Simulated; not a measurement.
# LaPd3: stress in a strained cell

LaPd3 is deformed so: equal xx and yy strain of +2 %. What stress and forces result, by LAPW, PAW and all-electron datasets made for the crystal?

Computed with an electronic-structure code (DFT PBEsol, scalar-relativistic, unless a step's input says otherwise).

## 1. Starting point

The structure is cubic, space group Pm-3m (No. 221). The conventional cell has a = 4.228 Å, b = 4.228 Å, c = 4.228 Å, α = 90.00°, β = 90.00°, γ = 90.00°. La (site symmetry m-3m) has 12 Pd at 2.99 Å in its first shell of neighbours. Pd (site symmetry 4/mmm) is surrounded by 4 La at 2.99 Å and 8 Pd at 2.99 Å.

Structure file:

```cif
data_structure
_symmetry_space_group_name_H-M 'Pm-3m'
_symmetry_Int_Tables_number 221
_cell_length_a 4.2280
_cell_length_b 4.2280
_cell_length_c 4.2280
_cell_angle_alpha 90.000
_cell_angle_beta 90.000
_cell_angle_gamma 90.000
_cell_volume 75.58
loop_
_atom_site_label
_atom_site_type_symbol
_atom_site_symmetry_multiplicity
_atom_site_Wyckoff_symbol
_atom_site_fract_x
_atom_site_fract_y
_atom_site_fract_z
_atom_site_occupancy
La1 La 1 a 0.00000 0.00000 0.00000 1
Pd1 Pd 3 c 0.00000 0.50000 0.50000 1
```

The file gives the conventional cell by its symmetry; the runs use the cell typed in the input.

Atoms are numbered in the order of the input: La1, Pd2, Pd3, Pd4.

## 2. The deformed structure

Space group Pm-3m before, P4/mmm after.

## 3. Full-potential LAPW

input.yaml

```yaml
crystal:
  lattice:
    - [4.31256, 0.0, 0.0]
    - [0.0, 4.31256, 0.0]
    - [0.0, 0.0, 4.228]
  atoms:
    - { symbol: La, position: [0.0, 0.0, 0.0] }
    - { symbol: Pd, position: [0.0, 0.5, 0.5] }
    - { symbol: Pd, position: [0.5, 0.0, 0.5] }
    - { symbol: Pd, position: [0.5, 0.5, 0.0] }
kpoints:
  mp_grid: { grid: [9, 9, 9] }
  band_path:
    path:
      - [0.0, 0.0, 0.0]
      - [0.0, 0.5, 0.0]
      - [0.5, 0.5, 0.0]
      - [0.0, 0.0, 0.0]
      - [0.0, 0.0, 0.5]
      - [0.0, 0.5, 0.5]
      - [0.5, 0.5, 0.5]
      - [0.0, 0.0, 0.5]
      - [0.0, 0.5, 0.0]
    npoints: 5
scf:
  occupations: { method: fermi_dirac, width: 0.03 }
hamiltonian:
  xc: pbesol
  pseudopotentials: { kind: all_electron, lapw: { basis_error: 0.001 } }
output:
  forces: true
  stress: true
  eigenvalues: true
```

Command:

```bash
$ dft run input.yaml --threads 1 --pin off --max-ram 4096MiB --backend cpu --events-out ev --progress --plain --runs-dir out
```

The log of the run, shortened:

```text
LAPW: plane waves up to 7.530 Å⁻¹, error target 1.0e-3 eV per atom; small_component_spin mean_spin; Pd in spheres of 1.510 Å, 18 of its electrons in bands, Dirac shells []; La in spheres of 1.510 Å, 29 of its electrons in bands, Dirac shells []
[...]
Pseudopotentials: kind: all_electron
Pseudopotential: La, LAPW, valence charge 29, Koelling and Harmon's equation, gaussian nucleus
Pseudopotential: Pd, LAPW, valence charge 18, Koelling and Harmon's equation, gaussian nucleus
Functional definition: PBEsol
[...]
Crystal: 4 atoms, lattice volume = 78.633 Å³
Basis set: ecut = 216.0477714057362 eV, 579 PW (Γ), exchange–correlation at level 2
Bands: 50, of which v1, the nominal top of the filled ones, is band 42 counted from 1 (41 counted from 0)
Symmetry: 16 space group operations
Space group: P4/mmm (ITA 123), of the structure as read, at distance tolerance 4.3e-5 Å
k-points: 75 of 729
[...]
SCF iter   1: F=—  HF=-642754.701002 eV  |F-HF|=—  |Δ(HF+E_count)|=         —  Δρ=1.67e-1  dr2=6.52e1  ethr=7.85e-2  ⟨swp⟩=2.0  Hψ=23664  notcnv=0
[...]
the basis was enlarged: its passes take 814.8 KiB over the memory plan, 1 of 1 planned eigensolver slots
[...]
SCF iter  14: F=-642743.782471 eV  HF=-642743.782471 eV  |F-HF|=8.72e-8  |Δ(HF+E_count)|=   2.23e-7  Δρ=4.60e-6  dr2=4.32e-8  ethr=7.61e-10  ⟨swp⟩=2.0  Hψ=11147  notcnv=0
[...]
NSCF: frozen V_eff on 41 k-points
SCF converged after 14 iterations
Free energy (F): -642743.782471 eV
[...]
E sigma→0 (E₀):  -642743.779780 eV
Entropy (-TS):   -0.005381 eV (-1.345 meV/atom)
Fermi energy:    18.143824 eV
[...]
--- Forces (eV/Å), atoms counted from 1 ---
  atom   1  La     0.00000000    -0.00000000     0.00000000
  atom   2  Pd    -0.00000000     0.00000000     0.00000000
  atom   3  Pd    -0.00000000     0.00000000     0.00000000
  atom   4  Pd    -0.00000000    -0.00000000     0.00000000
[...]
--- Stress (GPa, compression-positive) ---
      -10.027464       0.000000       0.000000
        0.000000     -10.027464       0.000000
        0.000000       0.000000      -9.107365
  P = ⅓ Tr σ = -9.7208 GPa (-97.208 kbar)
--- Band table (eV; the first three rows and the last of 75) ---
[...]
```

Wall time 1.8 min (1 thread of Arm Neoverse V2, shared host); peak memory 0.76 GiB.

Result: pressure -9.72 GPa; no gap.

## 4. PAW on the default files

input.yaml

```yaml
crystal:
  lattice:
    - [4.31256, 0.0, 0.0]
    - [0.0, 4.31256, 0.0]
    - [0.0, 0.0, 4.228]
  atoms:
    - { symbol: La, position: [0.0, 0.0, 0.0] }
    - { symbol: Pd, position: [0.0, 0.5, 0.5] }
    - { symbol: Pd, position: [0.5, 0.0, 0.5] }
    - { symbol: Pd, position: [0.5, 0.5, 0.0] }
kpoints:
  mp_grid: { grid: [9, 9, 9] }
scf:
  occupations: { method: fermi_dirac, width: 0.03 }
hamiltonian:
  xc: pbesol
  pseudopotentials: { kind: paw }
output:
  forces: true
  stress: true
  eigenvalues: true
  efg: { contact_densities: true }
  write_density: true
  write_potential: true
  elf: true
  volumetric_format: npy
```

Command:

```bash
$ dft run input.yaml --threads 1 --pin off --max-ram 4096MiB --backend cpu --events-out ev --progress --plain --runs-dir out
```

The log of the run:

```text
Pd, La: output.efg is read without spin–orbit coupling, which moves field gradients at and beside such atoms by some per cent and up to a factor of two; PAW files take it under magnetization.noncollinear and magnetization.spin_orbit
Engine: dft
Pseudopotentials: kind: paw
Pseudopotential: La, paw, valence charge 11, recommended cutoff 420 eV (normal)
Pseudopotential: Pd, paw, valence charge 18, recommended cutoff 420 eV (normal)
Functional definition: PBEsol
  exchange = pbesol_x
  correlation = pbesol_c
Crystal: 4 atoms, lattice volume = 78.633 Å³
Basis set: ecut = 420 eV, 1519 PW (Γ), exchange–correlation on 60×60×60 points (8 copies of the dense FFT grid, shifted against one another)
Bands: 39, of which v1, the nominal top of the filled ones, is band 33 counted from 1 (32 counted from 0)
Symmetry: 16 space group operations
Space group: P4/mmm (ITA 123), of the structure as read, at distance tolerance 4.3e-5 Å
k-points: 75 of 729
Non-local potential: La, projectors of the file, l = 0: 3, l = 1: 2, l = 2: 2, l = 3: 3
Non-local potential: Pd, projectors of the file, l = 0: 2, l = 1: 2, l = 2: 2, l = 3: 1
PAW form: soft (Blöchl's): semilocal exchange-correlation on the pseudo side does not see the compensation charge
PAW frozen core: La, regenerated for the run's functional, and the local potential with it (the file was generated under x = pbe(κ = 0.804, μ = 0.2195149727645171), c = pbe(β = 0.06672455060314922))
PAW frozen core: Pd, regenerated for the run's functional, and the local potential with it (the file was generated under x = pbe(κ = 0.804, μ = 0.2195149727645171), c = pbe(β = 0.06672455060314922))
PAW one-centre angular grid: La, 590 points (default); XC on 64 Gauss nodes
PAW one-centre angular grid: Pd, 590 points (default); XC on 64 Gauss nodes
Initial density: superposition of atomic densities (neutral atoms: chi_scale 0, normalization atom), corrected by the library's trained network
Initial wavefunctions: pseudopotential atomic-orbital guess
Functional: x = pbesol(κ = 0.804, μ = 0.12345679012345678), c = pbesol(β = 0.046)
SCF iter   1: F=—  HF=-26884.139170 eV  |F-HF|=—  |Δ(HF+E_count)|=         —  Δρ=1.14e-2  dr2=1.34e-1  ethr=1.77e-3  ⟨swp⟩=4.5  Hψ=10028  notcnv=0
preconditioner: auto → Kerker (q_TF=auto, 2.643 Å⁻¹)  [metal: Δε(μ)=0.022 eV  Ē_g=6.738 eV  σ=0.030 eV  W_gap=0.18  n_scr=26 (ndim 8)  ℏωp=26.2 eV  f_vac=0.000  D(μ)=1.96/eV (n_scr^D=18)]
SCF iter   2: F=—  HF=-26884.117333 eV  |F-HF|=—  |Δ(HF+E_count)|=   2.18e-2  Δρ=3.39e-3  dr2=1.38e-2  ethr=2.06e-4  ⟨swp⟩=2.4  Hψ=5825  notcnv=0  defer=136
SCF iter   3: F=—  HF=-26884.114839 eV  |F-HF|=—  |Δ(HF+E_count)|=   2.49e-3  Δρ=8.95e-4  dr2=8.07e-4  ethr=2.12e-5  ⟨swp⟩=2.0  Hψ=4866  notcnv=0  defer=136
SCF iter   4: F=—  HF=-26884.114678 eV  |F-HF|=—  |Δ(HF+E_count)|=   1.61e-4  Δρ=1.77e-4  dr2=3.13e-5  ethr=1.24e-6  ⟨swp⟩=2.2  Hψ=4311  notcnv=0  defer=136
SCF iter   5: F=—  HF=-26884.114734 eV  |F-HF|=—  |Δ(HF+E_count)|=   5.57e-5  Δρ=4.26e-5  dr2=1.47e-6  ethr=4.82e-8  ⟨swp⟩=2.1  Hψ=4644  notcnv=0  defer=134
SCF iter   6: F=—  HF=-26884.114733 eV  |F-HF|=—  |Δ(HF+E_count)|=   1.94e-7  Δρ=1.30e-5  dr2=1.75e-7  ethr=1.54e-10  ⟨swp⟩=13.8  Hψ=23241  notcnv=0
SCF iter   7: F=-26884.114733 eV  HF=-26884.114733 eV  |F-HF|=1.44e-8  |Δ(HF+E_count)|=   2.59e-8  Δρ=5.02e-6  dr2=2.12e-8  ethr=1.54e-10  ⟨swp⟩=8.0  Hψ=17877  notcnv=0
SCF 1 converged in 7 iterations: F = -26884.114733 eV  dr2 = 2.12e-8
SCF converged after 7 iterations
Free energy (F): -26884.114733 eV
Harris-Foulkes:  -26884.114733 eV  (|F-HF|=1.44e-8)
Internal energy: -26884.109356 eV  (E = F + TS)
E sigma→0 (E₀):  -26884.112045 eV
Entropy (-TS):   -0.005377 eV (-1.344 meV/atom)
Fermi energy:    15.772105 eV
--- Per-component energies (eV) ---
  E_band       = -598.625238
  E_kinetic    = 1736.072240
  E_local      = -6893.906725  (includes V_loc(G=0)·N_el)
  E_nonlocal   = 756.581398
  E_hartree    = 2820.597660
  E_xc         = -640.507468
  E_vxc        = -779.503755  (∫ρ·V_xc dr)
  E_paw        = -16386.304340  (= ΣΔE_a)
  E_vpaw       = -1059.058331  (= ΣTr[D̂ρ^β])
  E_aug_tail   = 0.000649  (compensation charges beyond the density's cutoff)
  E_ewald      = -8277.719851
  E_core_change = 1.077082  (= ΣΔE_core)
  E_smearing   = -0.005377  (= −TS)
  E_closure    = -0.000000  (closes the sum)
  Σ components = -26884.114733   (vs F -26884.114733, Δ=0.00e0)
--- Forces (eV/Å), atoms counted from 1 ---
  atom   1  La     0.00000000     0.00000000     0.00000000
  atom   2  Pd     0.00000000    -0.00000000     0.00000000
  atom   3  Pd     0.00000000    -0.00000000     0.00000000
  atom   4  Pd     0.00000000     0.00000000     0.00000000
  max |Σ_I F_I| component: 1.34e-28 eV/Å
--- Stress (GPa, compression-positive) ---
      -10.010050       0.000000       0.000000
        0.000000     -10.010050       0.000000
        0.000000       0.000000      -9.089146
  P = ⅓ Tr σ = -9.7031 GPa (-97.031 kbar)
--- PAW observables at the nuclei: V_zz in 10²¹ V/m², potentials from the cell's mean, atoms counted from 1 ---
  atom   1  La V_zz =    +1.189300   η = 0.0000   by run symmetry: allowed
            electrostatic potential = -9881.696762 V   contact ρ = 2244064.419823 e/Å³
  atom   2  Pd V_zz =   -10.125311   η = 0.0585   by run symmetry: allowed
            electrostatic potential = -7252.487855 V   contact ρ = 864344.908362 e/Å³
  atom   3  Pd V_zz =   -10.125311   η = 0.0585   by run symmetry: allowed
            electrostatic potential = -7252.487855 V   contact ρ = 864344.908362 e/Å³
  atom   4  Pd V_zz =    -8.907882   η = 0.0000   by run symmetry: allowed
            electrostatic potential = -7252.533145 V   contact ρ = 864343.827580 e/Å³
--- Band table (eV; the first three rows and the last of 75) ---
  k-point 0: bands = ["-67.9589", "-67.9494", "-67.9024", "-33.7833", "-33.7831", "-33.7831", "-33.7593", "-33.7191", "-33.7191", "-33.5917", "-33.5917", "-33.5558", "-15.8645", "0.3919", "0.3919", "0.4049", "10.4994", "11.3823", "11.4096", "11.9181", "11.9300", "11.9300", "12.1079", "13.5609", "13.5609", "13.6897", "14.6129", "14.7411", "15.0436", "15.3809", "15.4853", "15.4853", "18.3171", "18.3171", "18.4057", "18.6443", "18.6443", "18.6618", "18.8841"]
  k-point 1: bands = ["-67.9588", "-67.9494", "-67.9025", "-33.7827", "-33.7827", "-33.7823", "-33.7594", "-33.7183", "-33.7183", "-33.5928", "-33.5928", "-33.5572", "-15.8613", "0.3499", "0.3875", "0.3875", "10.6552", "11.4977", "11.4996", "11.9610", "12.0117", "12.0117", "12.1789", "13.6047", "13.6047", "13.6308", "14.6147", "14.6873", "14.9781", "15.2973", "15.2973", "15.3811", "17.9452", "18.3500", "18.3500", "18.6399", "18.6571", "18.6571", "18.8449"]
  k-point 2: bands = ["-67.9585", "-67.9494", "-67.9027", "-33.7818", "-33.7818", "-33.7795", "-33.7597", "-33.7164", "-33.7164", "-33.5957", "-33.5957", "-33.5607", "-15.8531", "0.2150", "0.3766", "0.3766", "11.0782", "11.7549", "11.8020", "12.0848", "12.2491", "12.2491", "12.3810", "13.4668", "13.7249", "13.7249", "14.5442", "14.6013", "14.7989", "14.8384", "14.8384", "15.3817", "16.9210", "18.2899", "18.2899", "18.5513", "18.7304", "18.7304", "18.7703"]
  k-point 74: bands = ["-67.9538", "-67.9535", "-67.9032", "-33.8126", "-33.7897", "-33.7894", "-33.7373", "-33.6898", "-33.6897", "-33.6747", "-33.5719", "-33.5370", "-15.8213", "0.1538", "0.1930", "0.1987", "11.6399", "11.6599", "11.6654", "12.3960", "13.1633", "13.1943", "13.2513", "13.7034", "13.7237", "13.7682", "13.8309", "13.9058", "15.0495", "15.0765", "15.1870", "15.7965", "17.8078", "17.8967", "18.0133", "18.2805", "18.3172", "18.4133", "18.8913"]
```

It took 19 s on 1 thread of Arm Neoverse V2, shared host; peak memory 0.53 GiB.

Result: pressure -9.70 GPa; no gap; Vzz La1 1.19 (η = 0.00), Pd2 -10.13 (η = 0.06), Pd4 -8.91 (η = 0.00) (10²¹ V/m²).

Density in a lattice plane of the grid's cell (edges 4.31 and 4.23 Å, at 0.000 of the third edge), which holds La and Pd.

Values in e/Å³, 12 rows by 12 columns:
```
 1.54  1.67  1.32  0.50  0.16  0.11  0.11  0.11  0.16  0.50  1.32  1.67
 1.52  1.34  0.78  0.31  0.17  0.17  0.18  0.17  0.17  0.31  0.78  1.34
 0.66  0.53  0.32  0.22  0.28  0.46  0.59  0.46  0.28  0.22  0.32  0.53
 0.18  0.17  0.17  0.28  0.76  2.32  3.69  2.32  0.76  0.28  0.17  0.17
 0.10  0.11  0.17  0.43  2.21  7.98 11.19  7.98  2.21  0.43  0.17  0.11
 0.09  0.11  0.17  0.54  3.45 11.05 13.91 11.05  3.45  0.54  0.17  0.11
 0.10  0.11  0.17  0.43  2.21  7.98 11.19  7.98  2.21  0.43  0.17  0.11
 0.18  0.17  0.17  0.28  0.76  2.32  3.69  2.32  0.76  0.28  0.17  0.17
 0.66  0.53  0.32  0.22  0.28  0.46  0.59  0.46  0.28  0.22  0.32  0.53
 1.52  1.34  0.78  0.31  0.17  0.17  0.18  0.17  0.17  0.31  0.78  1.34
 1.54  1.67  1.32  0.50  0.16  0.11  0.11  0.11  0.16  0.50  1.32  1.67
 1.37  1.55  1.50  0.61  0.17  0.10  0.09  0.10  0.17  0.61  1.50  1.55
```
Columns run along the first of these edges and rows up along the second, over one cell in 12 and 12 even steps from the bottom left corner. Atoms in the plane (fractional): La at (0.00, 0.00), Pd at (0.50, 0.50).

ELF in the same plane.

Ten even steps from '0' (0.02) to '9' (0.82):
```
014899731111111113799841
458998521112221112589985
999996311122222111369999
999864211222222211246899
776532112233333221123567
332211223445554432211223
111112234566666543221111
111122345666566654322111
111222345654345654322211
112222345653235654322221
111222345654345654322211
111122345666566654322111
111112234566666543221111
332211223445554432211223
776532112233333221123567
999864211222222211246899
999996311122222111369999
458998521112221112589985
014899731111111113799841
003799741011111014799730
```
Columns run along the first of these edges and rows up along the second, over one cell in 24 and 20 even steps from the bottom left corner. Atoms in the plane (fractional): La at (0.00, 0.00), Pd at (0.50, 0.50).

Both are smooth fields of the valence electrons: close to the nuclei they are not physical.

## 5. Datasets made for this crystal

input.yaml, as its differences from that of step 4:

```diff
@@ -16,3 +16,3 @@
   xc: pbesol
-  pseudopotentials: { kind: paw }
+  pseudopotentials: { kind: all_electron, datasets: crystal }
 output:
@@ -22,5 +22 @@
   efg: { contact_densities: true }
-  write_density: true
-  write_potential: true
-  elf: true
-  volumetric_format: npy
```

Command:

```bash
$ dft run input.yaml --threads 1 --pin off --max-ram 4096MiB --backend cpu --events-out ev --progress --plain --runs-dir out
```

The log of the run, shortened:

```text
[...]
band count auto-derived: 36 (N_el = 41.0; filled up to band 21; 25 by the electrons, moments and atoms)
Pd, La: output.efg is read without spin–orbit coupling, which moves field gradients at and beside such atoms by some per cent and up to a factor of two; PAW files take it under magnetization.noncollinear and magnetization.spin_orbit
[...]
Pseudopotentials: kind: all_electron
Pseudopotential: La, paw, valence charge 11, recommended cutoff 260 eV (normal), Koelling and Harmon's equation, gaussian nucleus
Pseudopotential: Pd, paw, valence charge 18, recommended cutoff 260 eV (normal), Koelling and Harmon's equation, gaussian nucleus
Functional definition: PBEsol
[...]
Crystal: 4 atoms, lattice volume = 78.633 Å³
Basis set: ecut = 260 eV, 743 PW (Γ), exchange–correlation on 48×48×48 points (8 copies of the dense FFT grid, shifted against one another)
[...]
      -10.027794       0.000000       0.000000
        0.000000     -10.027794       0.000000
        0.000000       0.000000      -9.107465
  P = ⅓ Tr σ = -9.7210 GPa (-97.210 kbar)
  It holds what live shells' own plane waves past their cutoff add
--- PAW observables at the nuclei: V_zz in 10²¹ V/m², potentials from the cell's mean, atoms counted from 1 ---
  atom   1  La V_zz =    +1.201353   η = 0.0000   by run symmetry: allowed
            electrostatic potential = -9879.480720 V   contact ρ = 2243612.960078 e/Å³
  atom   2  Pd V_zz =    -9.955017   η = 0.0591   by run symmetry: allowed
            electrostatic potential = -7250.678081 V   contact ρ = 864347.263966 e/Å³
  atom   3  Pd V_zz =    -9.955017   η = 0.0591   by run symmetry: allowed
            electrostatic potential = -7250.678081 V   contact ρ = 864347.263967 e/Å³
  atom   4  Pd V_zz =    -8.738773   η = 0.0000   by run symmetry: allowed
            electrostatic potential = -7250.722890 V   contact ρ = 864346.148540 e/Å³
--- Band table (eV; the first three rows and the last of 75) ---
[...]
```

Run time: 33 s. Hardware: 1 thread of Arm Neoverse V2, shared host; peak memory 0.85 GiB.

Read from it: pressure -9.72 GPa; no gap; Vzz La1 1.20 (η = 0.00), Pd2 -9.96 (η = 0.06), Pd4 -8.74 (η = 0.00) (10²¹ V/m²).

## 6. Side by side

Stress (GPa, compression positive):

```
          method      xx      yy     zz    yz    xz    xy
            LAPW  -10.03  -10.03  -9.11  0.00  0.00  0.00
             PAW  -10.01  -10.01  -9.09  0.00  0.00  0.00
crystal datasets  -10.03  -10.03  -9.11  0.00  0.00  0.00
```

| method | pressure (GPa) | Vzz La1 (10²¹ V/m²) | Vzz Pd2 (10²¹ V/m²) | Vzz Pd4 (10²¹ V/m²) | SCF cycles, by the record's count |
| --- | --- | --- | --- | --- | --- |
| LAPW | -9.72 | – | – | – | 14 |
| PAW | -9.70 | 1.19 | -10.13 | -8.91 | 7 |
| crystal datasets | -9.72 | 1.20 | -9.96 | -8.74 | 10 |

## 7. What came out

| quantity | value |
| --- | --- |
| pressure | LAPW -9.72, PAW -9.70, crystal datasets -9.72 GPa |
| largest shear or deviatoric stress (LAPW) | 0.61 GPa |

The largest part of the stress beyond the pressure is 0.61 GPa in size, in the zz component; the atoms are carried along and not relaxed. No run of the undeformed cell stands beside it, so pressure and stress hold what the given cell had before the change, as far as its symmetry allows. PAW: stress within 0.02 GPa of LAPW. Crystal datasets: stress within 0.01 GPa of LAPW. Spin-orbit coupling is left out, though the cell holds La; in elements this heavy it can shift bands and gaps by tenths of an eV.
